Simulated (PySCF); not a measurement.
# RaS at other levels of theory, part 2 of 3

PySCF 2.14.0; each run moves one setting of the base script, with the edits that it forces. The steps go on from the part before.

## Step 4: Hf,lyp (UKS)

Variant 2 changes functional: none (Hartree–Fock) → hf,lyp; SCF type: UHF → UKS; step after the SCF: tda → analyze.

File input.py:

```python
from pyscf import gto, dft

mol = gto.M(
    atom='Ra 0 0 0; S 0 0 2.655',
    basis='jorge-dzp-dkh',
    charge=0,
    spin=0,
    verbose=4,
)
mf = dft.UKS(mol, xc='hf,lyp')
mf = mf.sfx2c1e()
mf.kernel()
mf.analyze()
print('orbital energies (hartree):', [e[max(0, n-3):n+3].round(4) for e, n in zip(mf.mo_energy, mol.nelec)])
```

Launch:

```sh
OMP_NUM_THREADS=1 python input.py
```

Output:

```text
PySCF version 2.14.0

[INPUT] verbose = 4
[INPUT] num. atoms = 2
[INPUT] num. electrons = 104
[INPUT] charge = 0
[INPUT] spin (= nelec alpha-beta = 2S) = 0
[INPUT] symmetry False subgroup None
[INPUT] Mole.unit = angstrom
[INPUT] Symbol           X                Y                Z      unit          X                Y                Z       unit  Magmom
[INPUT]  1 Ra     0.000000000000   0.000000000000   0.000000000000 AA    0.000000000000   0.000000000000   0.000000000000 Bohr   0.0
[INPUT]  2 S      0.000000000000   0.000000000000   2.655000000000 AA    0.000000000000   0.000000000000   5.017222860720 Bohr   0.0

nuclear repulsion = 280.633338220475
number of shells = 32
number of NR pGTOs = 187
number of NR cGTOs = 78
basis = jorge-dzp-dkh
ecp = {}

******** <class 'pyscf.x2c.sfx2c1e.sfX2C1eUKS'> ********
method = sfX2C1eUKS
initial guess = minao
damping factor = 0
level_shift factor = 0
DIIS = <class 'pyscf.scf.diis.CDIIS'>
diis_start_cycle = 1
diis_space = 8
diis_damp = 0
SCF conv_tol = 1e-09
SCF conv_tol_grad = None
SCF max_cycles = 50
direct_scf = True
direct_scf_tol = 1e-13
number electrons alpha = 52  beta = 52
XC library pyscf.dft.libxc version 7.0.0
    S. Lehtola, C. Steigemann, M. J.T. Oliveira, and M. A.L. Marques.,  SoftwareX 7, 1–5 (2018)
XC functionals = hf,lyp
    C. Lee, W. Yang, and R. G. Parr.,  Phys. Rev. B 37, 785 (1988)
    B. Miehlich, A. Savin, H. Stoll, and H. Preuss.,  Chem. Phys. Lett. 157, 200 (1989)
radial grids:
    Treutler-Ahlrichs [JCP 102, 346 (1995); DOI:10.1063/1.469408] (M4) radial grids

becke partition: Becke, JCP 88, 2547 (1988); DOI:10.1063/1.454033
pruning grids: <function nwchem_prune>
grids dens level: 3
symmetrized grids: False
atomic radii adjust function: <function treutler_atomic_radii_adjust>
small_rho_cutoff = 0

******** <class 'pyscf.x2c.sfx2c1e.SpinFreeX2CHelper'> ********
approx = 1e
xuncontract = 1
Set gradient conv threshold to 3.16228e-05
tot grids = 43864
init E= -25359.7177821813
[... the frontier-level lines of each cycle are left out ...]
cycle= 1 E= -25365.7454327659  delta_E= -6.03  |g|= 0.429  |ddm|= 3.29
cycle= 2 E= -25365.7980412253  delta_E= -0.0526  |g|= 0.337  |ddm|= 1.63
cycle= 3 E= -25365.8811523188  delta_E= -0.0831  |g|= 0.0395  |ddm|= 0.977
cycle= 4 E= -25365.8831187063  delta_E= -0.00197  |g|= 0.0126  |ddm|= 0.118
cycle= 5 E= -25365.8838146112  delta_E= -0.000696  |g|= 0.00682  |ddm|= 0.116
cycle= 6 E= -25365.8841525999  delta_E= -0.000338  |g|= 0.00346  |ddm|= 0.0944
cycle= 7 E= -25365.8842655971  delta_E= -0.000113  |g|= 0.000675  |ddm|= 0.0858
cycle= 8 E= -25365.8842681497  delta_E= -2.55e-06  |g|= 0.0003  |ddm|= 0.0113
cycle= 9 E= -25365.8842687139  delta_E= -5.64e-07  |g|= 0.000189  |ddm|= 0.00421
cycle= 10 E= -25365.8842690945  delta_E= -3.81e-07  |g|= 8.01e-05  |ddm|= 0.00457
cycle= 11 E= -25365.8842691649  delta_E= -7.05e-08  |g|= 2.07e-05  |ddm|= 0.00262
cycle= 12 E= -25365.8842691674  delta_E= -2.47e-09  |g|= 7.07e-06  |ddm|= 0.000369
cycle= 13 E= -25365.8842691677  delta_E= -2.66e-10  |g|= 2.11e-06  |ddm|= 0.000107
Extra cycle  E= -25365.8842691677  delta_E= -2.55e-11  |g|= 1.31e-06  |ddm|= 7.32e-06
converged SCF energy = -25365.8842691677  <S^2> = 1.2591528e-10  2S+1 = 1
**** SCF Summaries ****
Total Energy =                      -25365.884269167683669
Nuclear Repulsion Energy =             280.633338220474627
One-electron Energy =               -35052.892552900782903
Two-electron Energy =                 9406.374945512623526
Two-electron Coulomb Energy =         9877.476840365599855
DFT Exchange-Correlation Energy =     -471.101894852976045
**** MO energy ****
                             alpha | beta                alpha | beta
MO #1   energy= -3845.19289963209  | -3845.19289962837  occ= 1 | 1
MO #2   energy= -712.704839119808  | -712.704839115943  occ= 1 | 1
MO #3   energy= -605.549299213169  | -605.549299209486  occ= 1 | 1
MO #4   energy= -605.549123868468  | -605.549123867217  occ= 1 | 1
MO #5   energy= -605.549123868459  | -605.549123867209  occ= 1 | 1
MO #6   energy= -180.16285705061   | -180.162857046306  occ= 1 | 1
MO #7   energy= -149.011599521841  | -149.011599516809  occ= 1 | 1
MO #8   energy= -149.010903917485  | -149.010903916869  occ= 1 | 1
MO #9   energy= -149.010903917465  | -149.010903916849  occ= 1 | 1
MO #10  energy= -118.896295268193  | -118.896295271047  occ= 1 | 1
MO #11  energy= -118.896169728525  | -118.896169722526  occ= 1 | 1
MO #12  energy= -118.89616972851   | -118.896169722511  occ= 1 | 1
MO #13  energy= -118.895864766031  | -118.895864765644  occ= 1 | 1
MO #14  energy= -118.895864766015  | -118.895864765627  occ= 1 | 1
MO #15  energy= -92.0583745196218  | -92.0583747217088  occ= 1 | 1
MO #16  energy= -45.9072905647281  | -45.9072905560597  occ= 1 | 1
MO #17  energy= -35.4741326481236  | -35.4741326460692  occ= 1 | 1
MO #18  energy= -35.4741326480817  | -35.4741326460272  occ= 1 | 1
MO #19  energy= -35.4740530580355  | -35.4740530479154  occ= 1 | 1
MO #20  energy= -23.5666704001859  | -23.5666704068684  occ= 1 | 1
MO #21  energy= -23.5663832538076  | -23.5663832407918  occ= 1 | 1
MO #22  energy= -23.5663832537838  | -23.566383240768   occ= 1 | 1
MO #23  energy= -23.5663113079508  | -23.5663113069205  occ= 1 | 1
MO #24  energy= -23.5663113062836  | -23.5663113052532  occ= 1 | 1
MO #25  energy= -11.4308583698387  | -11.4308583696232  occ= 1 | 1
MO #26  energy= -11.4308583698191  | -11.4308583696035  occ= 1 | 1
MO #27  energy= -11.4308028414442  | -11.4308028350999  occ= 1 | 1
MO #28  energy= -11.4308028280076  | -11.4308028216636  occ= 1 | 1
MO #29  energy= -11.4307611163392  | -11.4307611131036  occ= 1 | 1
MO #30  energy= -11.4307611163161  | -11.4307611130802  occ= 1 | 1
MO #31  energy= -11.4307469290323  | -11.430746927955   occ= 1 | 1
MO #32  energy= -9.83204735865342  | -9.83204733809959  occ= 1 | 1
MO #33  energy= -8.82227113985225  | -8.82227134773098  occ= 1 | 1
MO #34  energy= -6.89759811604755  | -6.89759810443891  occ= 1 | 1
MO #35  energy= -6.8975981158626   | -6.89759810425396  occ= 1 | 1
MO #36  energy= -6.89306340401779  | -6.89306337588069  occ= 1 | 1
MO #37  energy= -6.4562140831224   | -6.45621421932561  occ= 1 | 1
MO #38  energy= -6.45521025217273  | -6.45521066554481  occ= 1 | 1
MO #39  energy= -6.45521025215737  | -6.45521066552949  occ= 1 | 1
MO #40  energy= -2.99517463050444  | -2.99517462296816  occ= 1 | 1
MO #41  energy= -2.99517459608703  | -2.99517458855064  occ= 1 | 1
MO #42  energy= -2.99085355297488  | -2.99085350002526  occ= 1 | 1
MO #43  energy= -2.99085355296689  | -2.99085350001725  occ= 1 | 1
MO #44  energy= -2.9897051271923   | -2.98970515561205  occ= 1 | 1
MO #45  energy= -1.53354976116366  | -1.53354966455352  occ= 1 | 1
MO #46  energy= -0.863946911381429 | -0.863946998977231 occ= 1 | 1
MO #47  energy= -0.84293663206431  | -0.84293653691971  occ= 1 | 1
MO #48  energy= -0.842936632033851 | -0.84293653688901  occ= 1 | 1
MO #49  energy= -0.689786942207847 | -0.689788141169398 occ= 1 | 1
MO #50  energy= -0.231026163595631 | -0.231027525229493 occ= 1 | 1
MO #51  energy= -0.231026163573237 | -0.23102752520743  occ= 1 | 1
MO #52  energy= -0.230447350990147 | -0.230447643166708 occ= 1 | 1
MO #53  energy= -0.0110361202157532 | -0.0110363787346839 occ= 0 | 0
MO #54  energy= 0.140852663369903  | 0.14085267090028   occ= 0 | 0
MO #55  energy= 0.140852913561617  | 0.140852921110634  occ= 0 | 0
MO #56  energy= 0.181513432658866  | 0.181513613885521  occ= 0 | 0
MO #57  energy= 0.181513432670969  | 0.181513613897538  occ= 0 | 0
MO #58  energy= 0.202875708078899  | 0.202875472891321  occ= 0 | 0
MO #59  energy= 0.490953842727997  | 0.490953886655803  occ= 0 | 0
MO #60  energy= 0.578277665520765  | 0.57827765748704   occ= 0 | 0
MO #61  energy= 0.578277665547025  | 0.578277657513414  occ= 0 | 0
MO #62  energy= 0.670403199626512  | 0.670402910953761  occ= 0 | 0
MO #63  energy= 0.72546504203634   | 0.725464451840111  occ= 0 | 0
MO #64  energy= 0.725465042062235  | 0.725464451866402  occ= 0 | 0
MO #65  energy= 0.764431301334939  | 0.764431208603885  occ= 0 | 0
MO #66  energy= 0.844806561124209  | 0.844806532256367  occ= 0 | 0
MO #67  energy= 0.993051365205146  | 0.993050360712023  occ= 0 | 0
MO #68  energy= 0.993051751277898  | 0.993050746777453  occ= 0 | 0
MO #69  energy= 1.02925479669752   | 1.02925428374705   occ= 0 | 0
MO #70  energy= 1.02925479670685   | 1.02925428375647   occ= 0 | 0
MO #71  energy= 1.3188538991788    | 1.31885361154107   occ= 0 | 0
MO #72  energy= 3.31187559017392   | 3.31187512995921   occ= 0 | 0
MO #73  energy= 3.31187559017988   | 3.31187512996583   occ= 0 | 0
MO #74  energy= 3.33859987404706   | 3.33859975639088   occ= 0 | 0
MO #75  energy= 23.9700043668458   | 23.9700041026113   occ= 0 | 0
MO #76  energy= 148.594042167176   | 148.594042061703   occ= 0 | 0
MO #77  energy= 737.588605303365   | 737.588605262503   occ= 0 | 0
MO #78  energy= 3268.92805520697   | 3268.92805521396   occ= 0 | 0

To work with the spin densities directly, `use mulliken_meta_spin()` only printing them here.

 ** Mulliken spin pop alpha/beta on meta-lowdin orthogonal AOs **
 ** Mulliken Spin Density (per AO)  **
spin_pop of  0 Ra 1s        0.00000
spin_pop of  0 Ra 2s        0.00000
spin_pop of  0 Ra 3s        0.00000
spin_pop of  0 Ra 4s        0.00000
spin_pop of  0 Ra 5s        0.00000
spin_pop of  0 Ra 6s        0.00000
spin_pop of  0 Ra 7s        0.00000
spin_pop of  0 Ra 8s       -0.00000
spin_pop of  0 Ra 9s       -0.00000
spin_pop of  0 Ra 2px      -0.00000
spin_pop of  0 Ra 2py      -0.00000
spin_pop of  0 Ra 2pz       0.00000
spin_pop of  0 Ra 3px      -0.00000
spin_pop of  0 Ra 3py      -0.00000
spin_pop of  0 Ra 3pz       0.00000
spin_pop of  0 Ra 4px      -0.00000
spin_pop of  0 Ra 4py      -0.00000
spin_pop of  0 Ra 4pz       0.00000
spin_pop of  0 Ra 5px      -0.00000
spin_pop of  0 Ra 5py      -0.00000
spin_pop of  0 Ra 5pz      -0.00000
spin_pop of  0 Ra 6px      -0.00000
spin_pop of  0 Ra 6py      -0.00000
spin_pop of  0 Ra 6pz       0.00000
spin_pop of  0 Ra 7px       0.00000
spin_pop of  0 Ra 7py       0.00000
spin_pop of  0 Ra 7pz      -0.00000
spin_pop of  0 Ra 3dxy      0.00000
spin_pop of  0 Ra 3dyz      0.00000
spin_pop of  0 Ra 3dz^2    -0.00000
spin_pop of  0 Ra 3dxz      0.00000
spin_pop of  0 Ra 3dx2-y2    0.00000
spin_pop of  0 Ra 4dxy      0.00000
spin_pop of  0 Ra 4dyz     -0.00000
spin_pop of  0 Ra 4dz^2    -0.00000
spin_pop of  0 Ra 4dxz     -0.00000
spin_pop of  0 Ra 4dx2-y2    0.00000
spin_pop of  0 Ra 5dxy      0.00000
spin_pop of  0 Ra 5dyz     -0.00000
spin_pop of  0 Ra 5dz^2    -0.00000
spin_pop of  0 Ra 5dxz     -0.00000
spin_pop of  0 Ra 5dx2-y2    0.00000
spin_pop of  0 Ra 6dxy     -0.00000
spin_pop of  0 Ra 6dyz      0.00000
spin_pop of  0 Ra 6dz^2    -0.00000
spin_pop of  0 Ra 6dxz      0.00000
spin_pop of  0 Ra 6dx2-y2   -0.00000
spin_pop of  0 Ra 4f-3     -0.00000
spin_pop of  0 Ra 4f-2     -0.00000
spin_pop of  0 Ra 4f-1      0.00000
spin_pop of  0 Ra 4f+0      0.00000
spin_pop of  0 Ra 4f+1      0.00000
spin_pop of  0 Ra 4f+2     -0.00000
spin_pop of  0 Ra 4f+3      0.00000
spin_pop of  1 S 1s        0.00000
spin_pop of  1 S 2s       -0.00000
spin_pop of  1 S 3s       -0.00000
spin_pop of  1 S 4s        0.00000
spin_pop of  1 S 5s        0.00000
spin_pop of  1 S 6s        0.00000
spin_pop of  1 S 7s        0.00000
spin_pop of  1 S 2px      -0.00000
spin_pop of  1 S 2py      -0.00000
spin_pop of  1 S 2pz      -0.00000
spin_pop of  1 S 3px      -0.00000
spin_pop of  1 S 3py      -0.00000
spin_pop of  1 S 3pz      -0.00000
spin_pop of  1 S 4px       0.00000
spin_pop of  1 S 4py       0.00000
spin_pop of  1 S 4pz       0.00000
spin_pop of  1 S 5px       0.00000
spin_pop of  1 S 5py       0.00000
spin_pop of  1 S 5pz      -0.00000
spin_pop of  1 S 3dxy     -0.00000
spin_pop of  1 S 3dyz      0.00000
spin_pop of  1 S 3dz^2    -0.00000
spin_pop of  1 S 3dxz      0.00000
spin_pop of  1 S 3dx2-y2   -0.00000
 ** Mulliken Spin Density (per atom)  **
spin density of  0 Ra =      0.00001
spin density of  1 S =     -0.00001
 ** Mulliken pop alpha/beta on meta-lowdin orthogonal AOs **
 ** Mulliken pop       alpha | beta **
pop of  0 Ra 1s        1.00000 | 1.00000
pop of  0 Ra 2s        0.99995 | 0.99995
pop of  0 Ra 3s        0.99998 | 0.99998
pop of  0 Ra 4s        0.99999 | 0.99999
pop of  0 Ra 5s        0.99964 | 0.99964
pop of  0 Ra 6s        0.99875 | 0.99875
pop of  0 Ra 7s        0.08765 | 0.08765
pop of  0 Ra 8s        0.00046 | 0.00046
pop of  0 Ra 9s        0.00051 | 0.00051
pop of  0 Ra 2px       1.00000 | 1.00000
pop of  0 Ra 2py       1.00000 | 1.00000
pop of  0 Ra 2pz       1.00000 | 1.00000
pop of  0 Ra 3px       1.00000 | 1.00000
pop of  0 Ra 3py       1.00000 | 1.00000
pop of  0 Ra 3pz       1.00000 | 1.00000
pop of  0 Ra 4px       1.00000 | 1.00000
pop of  0 Ra 4py       1.00000 | 1.00000
pop of  0 Ra 4pz       0.99999 | 0.99999
pop of  0 Ra 5px       1.00000 | 1.00000
pop of  0 Ra 5py       1.00000 | 1.00000
pop of  0 Ra 5pz       0.99999 | 0.99999
pop of  0 Ra 6px       0.99870 | 0.99870
pop of  0 Ra 6py       0.99870 | 0.99870
pop of  0 Ra 6pz       0.99549 | 0.99549
pop of  0 Ra 7px       0.00062 | 0.00062
pop of  0 Ra 7py       0.00062 | 0.00062
pop of  0 Ra 7pz       0.00112 | 0.00112
pop of  0 Ra 3dxy      1.00000 | 1.00000
pop of  0 Ra 3dyz      1.00000 | 1.00000
pop of  0 Ra 3dz^2     1.00000 | 1.00000
pop of  0 Ra 3dxz      1.00000 | 1.00000
pop of  0 Ra 3dx2-y2    1.00000 | 1.00000
pop of  0 Ra 4dxy      1.00000 | 1.00000
pop of  0 Ra 4dyz      1.00000 | 1.00000
pop of  0 Ra 4dz^2     0.99998 | 0.99998
pop of  0 Ra 4dxz      1.00000 | 1.00000
pop of  0 Ra 4dx2-y2    1.00000 | 1.00000
pop of  0 Ra 5dxy      0.99999 | 0.99999
pop of  0 Ra 5dyz      0.99997 | 0.99997
pop of  0 Ra 5dz^2     0.99994 | 0.99994
pop of  0 Ra 5dxz      0.99997 | 0.99997
pop of  0 Ra 5dx2-y2    0.99999 | 0.99999
pop of  0 Ra 6dxy      0.00001 | 0.00001
pop of  0 Ra 6dyz      0.04810 | 0.04809
pop of  0 Ra 6dz^2     0.05758 | 0.05758
pop of  0 Ra 6dxz      0.04810 | 0.04809
pop of  0 Ra 6dx2-y2    0.00001 | 0.00001
pop of  0 Ra 4f-3      1.00000 | 1.00000
pop of  0 Ra 4f-2      1.00000 | 1.00000
pop of  0 Ra 4f-1      1.00000 | 1.00000
pop of  0 Ra 4f+0      1.00000 | 1.00000
pop of  0 Ra 4f+1      1.00000 | 1.00000
pop of  0 Ra 4f+2      1.00000 | 1.00000
pop of  0 Ra 4f+3      1.00000 | 1.00000
pop of  1 S 1s        1.00000 | 1.00000
pop of  1 S 2s        0.99999 | 0.99999
pop of  1 S 3s        0.96567 | 0.96567
pop of  1 S 4s        0.00155 | 0.00155
pop of  1 S 5s        0.00009 | 0.00009
pop of  1 S 6s        0.00024 | 0.00024
pop of  1 S 7s        0.00000 | 0.00000
pop of  1 S 2px       1.00000 | 1.00000
pop of  1 S 2py       1.00000 | 1.00000
pop of  1 S 2pz       1.00000 | 1.00000
pop of  1 S 3px       0.93665 | 0.93666
pop of  1 S 3py       0.93665 | 0.93666
pop of  1 S 3pz       0.88394 | 0.88394
pop of  1 S 4px       0.01230 | 0.01230
pop of  1 S 4py       0.01230 | 0.01230
pop of  1 S 4pz       0.00384 | 0.00384
pop of  1 S 5px       0.00070 | 0.00070
pop of  1 S 5py       0.00070 | 0.00070
pop of  1 S 5pz       0.00092 | 0.00092
pop of  1 S 3dxy      0.00000 | 0.00000
pop of  1 S 3dyz      0.00298 | 0.00298
pop of  1 S 3dz^2     0.00273 | 0.00273
pop of  1 S 3dxz      0.00298 | 0.00298
pop of  1 S 3dx2-y2    0.00000 | 0.00000
In total            52.00000 | 52.00000
 ** Mulliken atomic charges   ( Nelec_alpha | Nelec_beta ) **
charge of  0Ra =      1.52842  (    43.23579     43.23578 )
charge of  1S =     -1.52842  (     8.76421      8.76422 )
Dipole moment(X, Y, Z, Debye):  0.00000,  0.00000, -15.13418
orbital energies (hartree): [array([-0.231 , -0.231 , -0.2304, -0.011 ,  0.1409,  0.1409]), array([-0.231 , -0.231 , -0.2304, -0.011 ,  0.1409,  0.1409])]
```

It took 5.8 s on 1 thread of Arm Neoverse V1, shared host.

Outcome: E(SCF) = -25365.884269 Eh, 13 cycles, μ = 15.13 D.

## Step 5: SCF alone

Variant 3 changes step after the SCF: tda → none.

File input.py:

```python
from pyscf import gto, scf

mol = gto.M(
    atom='Ra 0 0 0; S 0 0 2.655',
    basis='jorge-dzp-dkh',
    charge=0,
    spin=0,
    verbose=4,
)
mf = scf.UHF(mol)
mf = mf.sfx2c1e()
mf.kernel()
mf.dip_moment()
print('orbital energies (hartree):', [e[max(0, n-3):n+3].round(4) for e, n in zip(mf.mo_energy, mol.nelec)])
```

Launch:

```sh
OMP_NUM_THREADS=1 python input.py
```

Output:

```text
PySCF version 2.14.0

[INPUT] verbose = 4
[INPUT] num. atoms = 2
[INPUT] num. electrons = 104
[INPUT] charge = 0
[INPUT] spin (= nelec alpha-beta = 2S) = 0
[INPUT] symmetry False subgroup None
[INPUT] Mole.unit = angstrom
[INPUT] Symbol           X                Y                Z      unit          X                Y                Z       unit  Magmom
[INPUT]  1 Ra     0.000000000000   0.000000000000   0.000000000000 AA    0.000000000000   0.000000000000   0.000000000000 Bohr   0.0
[INPUT]  2 S      0.000000000000   0.000000000000   2.655000000000 AA    0.000000000000   0.000000000000   5.017222860720 Bohr   0.0

nuclear repulsion = 280.633338220475
number of shells = 32
number of NR pGTOs = 187
number of NR cGTOs = 78
basis = jorge-dzp-dkh
ecp = {}

******** <class 'pyscf.x2c.sfx2c1e.sfX2C1eUHF'> ********
method = sfX2C1eUHF
initial guess = minao
damping factor = 0
level_shift factor = 0
DIIS = <class 'pyscf.scf.diis.CDIIS'>
diis_start_cycle = 1
diis_space = 8
diis_damp = 0
SCF conv_tol = 1e-09
SCF conv_tol_grad = None
SCF max_cycles = 50
direct_scf = True
direct_scf_tol = 1e-13
number electrons alpha = 52  beta = 52

******** <class 'pyscf.x2c.sfx2c1e.SpinFreeX2CHelper'> ********
approx = 1e
xuncontract = 1
Set gradient conv threshold to 3.16228e-05
init E= -25354.3082808262
[... the frontier-level lines of each cycle are left out ...]
cycle= 1 E= -25360.3105818441  delta_E=   -6  |g|= 0.421  |ddm|=  3.3
cycle= 2 E= -25360.352135195  delta_E= -0.0416  |g|= 0.347  |ddm|= 1.72
cycle= 3 E= -25360.4426275539  delta_E= -0.0905  |g|= 0.0418  |ddm|= 1.02
cycle= 4 E= -25360.4446810193  delta_E= -0.00205  |g|= 0.0132  |ddm|= 0.117
cycle= 5 E= -25360.445387421  delta_E= -0.000706  |g|= 0.00731  |ddm|= 0.113
cycle= 6 E= -25360.4457472788  delta_E= -0.00036  |g|= 0.00399  |ddm|= 0.0922
cycle= 7 E= -25360.4459001704  delta_E= -0.000153  |g|= 0.000913  |ddm|= 0.0978
cycle= 8 E= -25360.4459062866  delta_E= -6.12e-06  |g|= 0.000568  |ddm|= 0.0159
cycle= 9 E= -25360.4459089603  delta_E= -2.67e-06  |g|= 0.000453  |ddm|= 0.00823
cycle= 10 E= -25360.4459133447  delta_E= -4.38e-06  |g|= 0.000243  |ddm|= 0.0186
cycle= 11 E= -25360.4459148856  delta_E= -1.54e-06  |g|= 7.83e-05  |ddm|= 0.017
cycle= 12 E= -25360.4459149236  delta_E= -3.8e-08  |g|= 3.85e-05  |ddm|= 0.00164
cycle= 13 E= -25360.4459149344  delta_E= -1.08e-08  |g|= 1.41e-05  |ddm|= 0.00111
cycle= 14 E= -25360.4459149354  delta_E= -9.39e-10  |g|= 4.24e-06  |ddm|= 0.000105
Extra cycle  E= -25360.4459149354  delta_E= -8e-11  |g|= 2.87e-06  |ddm|= 2.23e-05
converged SCF energy = -25360.4459149354  <S^2> = 4.1989097e-09  2S+1 = 1
Dipole moment(X, Y, Z, Debye):  0.00000,  0.00000, -14.91165
orbital energies (hartree): [array([-0.2053, -0.2053, -0.2019,  0.0072,  0.1704,  0.1704]), array([-0.2053, -0.2053, -0.2019,  0.0072,  0.1704,  0.1704])]
```

It took 2.6 s on 1 thread of Arm Neoverse V1, shared host.

This run: E(SCF) = -25360.445915 Eh (no change), 14 cycles, μ = 14.91 D.

(Part 2 of 3 ends here.)
